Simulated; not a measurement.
# TiSiH3+ (singlet): trial inputs and their diagnosis at a displaced geometry (v2)

2 inputs are run for TiSiH3+ (singlet) as typed; the log has to tell whether the result can be used and what must change.

Method: the settings change from run to run; program: unnamed code, Gaussian basis.

7 further runs of the same task are left out: 3 that didn't finish, 4 set aside as unsound or not needed.

### Step 1. The geometry

The geometry is a PBE0/def2-TZVP stationary point (not a proven minimum) with its atoms shifted at random (size 0.100 Å).

5 atoms, charge 1, spin multiplicity 1.

Atoms are counted from 1 here; the program's logs count them from 0.

Bond lengths: Ti1–Si2 2.147 Å, Ti1–H3 1.832 Å, Ti1–H5 1.979 Å, Si2–H3 1.602 Å, Si2–H4 1.417 Å, Si2–H5 1.675 Å. Angles: Si2–Ti1–H3 46.7°, Si2–Ti1–H5 47.7°, H3–Ti1–H5 88.0°, Ti1–Si2–H3 56.3°, Ti1–Si2–H4 165.5°, Ti1–Si2–H5 60.9°, H3–Si2–H4 121.5°, H3–Si2–H5 107.9°, H4–Si2–H5 110.5°, Ti1–H3–Si2 77.1°, Ti1–H5–Si2 71.4°.

### Step 2. Input 1

Contents of in.yaml:

```yaml
crystal:
  periodic: [false, false, false]
  atoms:
    - {symbol: Ti, position_ang: [0.047048, -0.000402, 0.840258]}
    - {symbol: Si, position_ang: [-0.032699, 0.007972, -1.305077]}
    - {symbol: H, position_ang: [-0.438146, 1.262742, -0.395170]}
    - {symbol: H, position_ang: [-0.426920, -0.079721, -2.663810]}
    - {symbol: H, position_ang: [-0.458097, -1.386049, -0.479840]}
basis:
  gaussian: {orbitals: def2-SVP, point_charges: [{charge: 0.50, position_ang: [4.929, 0.739, -0.179]}]}
total_charge: 1
correlation: {method: fic_mrcisd_q, electrons: outside_noble_gas, active_space: {window: {electrons: 2, orbitals: 2}, states: [{multiplicity: 1, irrep: T2g, weights: [1]}]}}
scf: {lower_state_search: full}
```

Started as:

```console
dft run in.yaml --threads 1 --pin off --events-out ev --progress --plain --max-ram 2393MiB
```

What it wrote:

```text
Functional definition: HF
  name "HF"
  cite "Fock, Z. Phys. 61, 126 (1930) doi:10.1007/BF01340294"
  parent pbe
  exchange = exact_x
  correlation = 0
1198 factors; integrals over basis functions are off by at most 2.2e-7 eV
mean field evaluation 1: about -30974.1601 eV, gradient 3.3e1 eV
mean field evaluation 2: about -30974.1887 eV, gradient 3.3e1 eV
mean field evaluation 4: about -30978.8544 eV, gradient 5.4e0 eV
mean field evaluation 8: about -30979.5075 eV, gradient 4.6e-1 eV
mean field evaluation 16: about -30979.5365 eV, gradient 1.2e-3 eV
mean field evaluation 32: about -30979.3081 eV, gradient 1.9e0 eV
mean field evaluation 64: about -30979.5335 eV, gradient 3.9e-1 eV
mean field evaluation 96: about -30979.5365 eV, gradient 1.4e-3 eV
mean field evaluation 128: about -30979.5330 eV, gradient 2.9e-1 eV
mean field evaluation 160: about -30979.5092 eV, gradient 3.9e-1 eV
mean field -30979.53649922 eV, -1138.4769676622 hartree, gradient 2.8e-6 eV, S^2 0.000000; 12 other end points of the search recorded, 0 dependent functions left out; unrestricted orbitals would lower it
reference -30979.53649922 eV, -1138.4769676622 hartree; 19, 19 occupied and 45, 45 virtual orbitals, 1198 factors
Error: the irrep T2g is not accepted for these orbitals, which take A, or 1 to 1
```

It took 2.8 s on 1 thread of Arm Neoverse V2, shared host.

Diagnosis: The run stopped with an error. The symmetry label isn't in the molecule's group. Fix: name an irrep that the log lists.

### Step 3. Input 2

Contents of in.yaml:

```yaml
crystal:
  periodic: [false, false, false]
  atoms:
    - {symbol: Ti, position_ang: [0.047048, -0.000402, 0.840258]}
    - {symbol: Si, position_ang: [-0.032699, 0.007972, -1.305077]}
    - {symbol: H, position_ang: [-0.438146, 1.262742, -0.395170]}
    - {symbol: H, position_ang: [-0.426920, -0.079721, -2.663810]}
    - {symbol: H, position_ang: [-0.458097, -1.386049, -0.479840]}
basis:
  gaussian: {orbitals: STO-3G}
total_charge: 1
correlation: {method: fic_mrcisd_q, electrons: outside_noble_gas, active_space: {window: {electrons: 2, orbitals: 2}, states: [{multiplicity: 1, irrep: E1u, weights: [1]}]}}
```

Launched as before.

What it wrote:

```text
Functional definition: HF
  name "HF"
  cite "Fock, Z. Phys. 61, 126 (1930) doi:10.1007/BF01340294"
  parent pbe
  exchange = exact_x
  correlation = 0
594 factors; integrals over basis functions are off by at most 1.8e-7 eV
mean field evaluation 1: about -30657.4895 eV, gradient 2.2e1 eV
mean field evaluation 2: about -30657.5167 eV, gradient 2.2e1 eV
mean field evaluation 4: about -30660.0252 eV, gradient 2.0e0 eV
mean field evaluation 8: about -30660.1572 eV, gradient 1.1e-1 eV
mean field evaluation 16: about -30658.2681 eV, gradient 3.4e0 eV
mean field -30660.15616279 eV, -1126.7399567822 hartree, gradient 2.3e-6 eV, S^2 0.000000; 1 other end points of the search recorded, 0 dependent functions left out; unrestricted orbitals would lower it
reference -30660.15616279 eV, -1126.7399567822 hartree; 19, 19 occupied and 11, 11 virtual orbitals, 594 factors
Error: the irrep E1u is not accepted for these orbitals, which take A, or 1 to 1
```

It took 0.27 s on 1 thread of Arm Neoverse V2, shared host.

What is wrong: The run stopped with an error. The symmetry label isn't in the molecule's group. Cure: name an irrep that the log lists.

### Step 4. Summary

```tsv
input	level	ended	cause	time
1	MRCISD+Q(2,2)/def2-SVP	stopped by an error	the symmetry label isn't in the molecule's group	2.8 s
2	MRCISD+Q(2,2)/STO-3G	stopped by an error	the symmetry label isn't in the molecule's group	0.27 s
```

2 stopped by an error.
